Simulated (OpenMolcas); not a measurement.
# Os⁵⁺ among point charges: CASSCF and CASPT2 levels and susceptibility, part 2 of 2

How does a field of 3 point charges split the states of Os⁵⁺, and what χT follows?

OpenMolcas 26.06; ANO-RCC-VDZP, DKH2, active space 3 electrons in 5 orbitals (5d), orbitals: per spin and parity. Surroundings: 3 point charges of -1.2 e arranged as a planar triangle (D3h), 1.82 Å from the ion.

## Step 6: CASPT2: IPEA 0.25, imaginary shift 0.1 (closed shells correlated: 4f 5s 5p)

The input, a.inp:

```
>>> COPY JOB001 $Project.JobIph
&CASPT2
Multistate=10 1 2 3 4 5 6 7 8 9 10
NoMult
Frozen=23
IPEA=0.25
Imaginary=0.1
MaxIter=60
WThr=0.0 0.3 0.05
PrWF=0.5
NoMix
>>> COPY JOB002 $Project.JobIph
&CASPT2
Multistate=40 1 2 3 4 5 6 7 8 9 10 11 12 13 14 15 16 17 18 19 20 21 22
23 24 25 26 27 28 29 30 31 32 33 34 35 36 37 38 39 40
NoMult
Frozen=23
IPEA=0.25
Imaginary=0.1
MaxIter=60
WThr=0.0 0.3 0.05
PrWF=0.5
NoMix
```

Output:

```text
Orbital specifications:
      -----------------------

      Symmetry species                           1
                                                 a
      Frozen orbitals                           23
      Inactive orbitals                         11
      Active orbitals                            5
      Secondary orbitals                        29
      Deleted orbitals                           0
      Number of basis functions                 68
Type of calculation                        SS-CASPT2
      Fock operator                              state-specific
      IPEA shift                                 0.25
      Real shift                                 0.00
      Imaginary shift                            0.10
      The input orbitals will be transformed to quasi-canonical
Reference energy:      -17237.5203268968
      E2 (Non-variational):      -0.6514406899
      Shift correction:          -0.0000817831
      E2 (Variational):          -0.6515224730
      Total energy:          -17238.1718493698
      Residual norm:              0.0000009492
      Reference weight:           0.94134
      Contributions to the CASPT2 correlation energy
      Active & Virtual Only:         -0.0113720510
      One Inactive Excited:          -0.1195028640
      Two Inactive Excited:          -0.5205657749
Reference energy:      -17237.5108555551
      E2 (Non-variational):      -0.6491932850
      Shift correction:          -0.0000811283
      E2 (Variational):          -0.6492744132
      Total energy:          -17238.1601299683
      Residual norm:              0.0000000342
      Reference weight:           0.94163
      Contributions to the CASPT2 correlation energy
      Active & Virtual Only:         -0.0095314483
      One Inactive Excited:          -0.1206217960
      Two Inactive Excited:          -0.5190400407
::    CASPT2 Root  1     Total energy: -17238.17184937
::    CASPT2 Root  2     Total energy: -17238.16012997
::    CASPT2 Root  3     Total energy: -17238.16004344
::    CASPT2 Root  4     Total energy: -17238.15073713
::    CASPT2 Root  5     Total energy: -17238.15012786
::    CASPT2 Root  6     Total energy: -17238.14731926
::    CASPT2 Root  7     Total energy: -17238.14731921
::    CASPT2 Root  8     Total energy: -17238.09116134
::    CASPT2 Root  9     Total energy: -17238.05964673
::    CASPT2 Root 10     Total energy: -17238.05964681
Orbital specifications:
      -----------------------

      Symmetry species                           1
                                                 a
      Frozen orbitals                           23
      Inactive orbitals                         11
      Active orbitals                            5
      Secondary orbitals                        29
      Deleted orbitals                           0
      Number of basis functions                 68
Type of calculation                        SS-CASPT2
      Fock operator                              state-specific
      IPEA shift                                 0.25
      Real shift                                 0.00
      Imaginary shift                            0.10
      The input orbitals will be transformed to quasi-canonical
Reference energy:      -17237.4570483630
      E2 (Non-variational):      -0.6504664537
      Shift correction:          -0.0000825073
      E2 (Variational):          -0.6505489610
      Total energy:          -17238.1075973240
      Residual norm:              0.0000004245
      Reference weight:           0.94158
      Contributions to the CASPT2 correlation energy
      Active & Virtual Only:         -0.0119706161
      One Inactive Excited:          -0.1186789028
      Two Inactive Excited:          -0.5198169349
Reference energy:      -17237.4570483623
      E2 (Non-variational):      -0.6504665065
      Shift correction:          -0.0000825077
      E2 (Variational):          -0.6505490142
      Total energy:          -17238.1075973765
      Residual norm:              0.0000004244
      Reference weight:           0.94158
      Contributions to the CASPT2 correlation energy
      Active & Virtual Only:         -0.0119706562
      One Inactive Excited:          -0.1186789246
      Two Inactive Excited:          -0.5198169258
::    CASPT2 Root  1     Total energy: -17238.10759732
::    CASPT2 Root  2     Total energy: -17238.10759738
::    CASPT2 Root  3     Total energy: -17238.10929156
::    CASPT2 Root  4     Total energy: -17238.10453763
::    CASPT2 Root  5     Total energy: -17238.10447358
::    CASPT2 Root  6     Total energy: -17238.10310693
::    CASPT2 Root  7     Total energy: -17238.10158044
::    CASPT2 Root  8     Total energy: -17238.10158056
::    CASPT2 Root  9     Total energy: -17238.09132364
::    CASPT2 Root 10     Total energy: -17238.09136247
::    CASPT2 Root 11     Total energy: -17238.09069531
::    CASPT2 Root 12     Total energy: -17238.09067497
::    CASPT2 Root 13     Total energy: -17238.08345873
::    CASPT2 Root 14     Total energy: -17238.08346030
::    CASPT2 Root 15     Total energy: -17238.08902075
::    CASPT2 Root 16     Total energy: -17238.08901949
::    CASPT2 Root 17     Total energy: -17238.07341061
::    CASPT2 Root 18     Total energy: -17238.07345374
::    CASPT2 Root 19     Total energy: -17238.06657971
::    CASPT2 Root 20     Total energy: -17238.06650885
::    CASPT2 Root 21     Total energy: -17238.06811974
::    CASPT2 Root 22     Total energy: -17238.05333055
::    CASPT2 Root 23     Total energy: -17238.05333100
::    CASPT2 Root 24     Total energy: -17238.05093827
::    CASPT2 Root 25     Total energy: -17238.03163357
::    CASPT2 Root 26     Total energy: -17238.03164252
::    CASPT2 Root 27     Total energy: -17238.01731392
::    CASPT2 Root 28     Total energy: -17238.01731406
::    CASPT2 Root 29     Total energy: -17238.00887691
::    CASPT2 Root 30     Total energy: -17238.00899593
```

Time for this run: 12 s (1 thread, shared host).

SS-CASPT2: lowest energy less the reference's lowest, -0.6515 hartree; reference weights 0.935 to 0.942.

Spin-free states, with their symmetry labels:

```
state  degeneracy  E (cm-1)  free-ion L (%)
  4A2           1         0          F (51)
  4A1           1      2572         F (100)
  4A2           1      2591         F (100)
   4E           2      4700         F (100)
   4E           2      5384          F (89)
  2A2           1     13730          H (87)
   2E           2     14102          H (47)
   2E           2     14780          H (31)
  2A1           1     15087          G (93)
   2E           2     15422          G (42)
   2E           2     17669          G (66)
  4A2           1     17709          P (51)
  2A2           1     17811          G (84)
  2A1           1     17816          G (84)
   2E           2     18179          P (52)
   2E           2     19399          G (81)
   2E           2     21600          D (60)
  2A2           1     22766          P (91)
  2A1           1     23104          H (82)
  2A2           1     23120          H (82)
   4E           2     24626          P (89)
   2E           2     26012          D (57)
  2A1           1     26537          D (99)
   2E           2     30773          H (81)
```

With spin-orbit coupling:

| E (cm-1) | Degeneracy | Label | 2S+1 | g |
| --- | --- | --- | --- | --- |
| 0 | 2 | E3/2 | 4 | 0.00 0.00 1.73 |
| 3040 | 2 | E1/2 | 4 | 0.52 0.52 0.60 |
| 6670 | 2 | E3/2 | 4 | 0.00 0.00 3.67 |
| 8040 | 2 | E1/2 | 4 | 0.01 0.01 4.73 |
| 9190 | 2 | E1/2 | 4 | 0.35 2.95 2.95 |
| 12340 | 2 | E3/2 | 4 | 0.00 0.00 2.93 |
| 12570 | 2 | E1/2 | 4 | 1.05 1.05 2.62 |
| 13900 | 2 | E1/2 | 4 | 0.02 0.02 8.04 |
| 14600 | 2 | E1/2 | 4 | 0.03 0.03 5.85 |
| 15110 | 2 | E1/2 | 4 | 0.31 2.20 2.20 |
| 16450 | 2 | E3/2 | 2 | 0.00 0.00 3.26 |
| 18060 | 2 | E1/2 | 4 | 0.01 0.01 6.52 |
| 18680 | 2 | E3/2 | 4 | 0.00 0.00 11.53 |
| 19040 | 2 | E1/2 | 4 | 0.01 0.01 9.10 |
| 20380 | 2 | E1/2 | 2 | 1.21 2.75 2.75 |
| 21170 | 2 | E3/2 | 2 | 0.00 0.00 4.14 |
| 23190 | 2 | E3/2 | 2 | 0.00 0.00 3.49 |
| 23910 | 2 | E1/2 | 2 | 0.25 0.25 1.17 |
| 24720 | 2 | E1/2 | 2 | 1.17 3.15 3.15 |
| 25160 | 2 | E3/2 | 2 | 0.00 0.00 2.91 |
| 25320 | 2 | E1/2 | 2 | 0.74 0.74 1.69 |
| 25820 | 2 | E1/2 | 2 | 0.02 0.02 5.07 |
| 27580 | 2 | E1/2 | 2 | 0.02 0.02 6.59 |
| 28660 | 2 | E1/2 | 2 | 0.01 0.01 5.49 |

Powder χT (cm³ K/mol): 0.09 at 2 K, 0.09 at 5 K, 0.09 at 10 K, 0.10 at 20 K, 0.10 at 50 K, 0.10 at 100 K, 0.11 at 150 K, 0.11 at 200 K, 0.11 at 250 K, 0.12 at 300 K.

## Step 7: The methods side by side

A. CASSCF
B. SS-CASPT2, IPEA 0.25, imaginary shift 0.1 (closed shells correlated: 4f 5s 5p)

```
method  ground state  first state of that spin (cm-1)  first gap with spin-orbit (cm-1)  χT at 300 K
     A           4A2                         4A1 2079                            3035.5         0.10
     B           4A2                         4A1 2572                            3040.0         0.12
```

## Step 8: Results

What follows sums up all 2 parts.

```
                                            quantity                                                                           value
                                              method  SS-CASPT2, IPEA 0.25, imaginary shift 0.1 (closed shells correlated: 4f 5s 5p)
                              spin-free ground state                                                 4A2, 1-fold in its orbital part
first state of the same spin within the active space                                                                4A1 at 2570 cm⁻¹
                                        lowest level                                               2-fold E3/2, g = 0.00, 0.00, 1.73
                                          next level                                                                     3040.0 cm⁻¹
                                         χT at 300 K                                                                  0.12 cm³ K/mol
                           effective moment at 300 K                                                                         0.96 μB
```

Cost by method:

```
                                                 method  time of its own steps  time with the reference
                                              A. CASSCF                   10 s                     10 s
B. SS-CASPT2, IPEA 0.25, imaginary shift 0.1, +4f 5s 5p                   12 s                     22 s
```

Times are of one thread on a shared host.

In words: The spin-free ground state (4A2) comes to 51 % from free-ion F terms and keeps the highest spin of the shell. χT at 300 K is 0.12, against 1.88 cm³ K/mol for the spin alone, so spin-orbit coupling lowers it. CASPT2 does not keep the components of a term degenerate, and the means are used. The field of point charges can differ much from that of real complexes. Point charges carry no covalency, so the field is a model and not that of real ligands.

Time and hardware: of two timed runs behind this, the shorter needed 10 s of wall time and the longer 12 s, on one thread (processor not recorded). Launch command: `OMP_NUM_THREADS=1 MOLCAS_MEM=1689 MOLCAS_PROJECT=a pymolcas a.inp > a.log`.
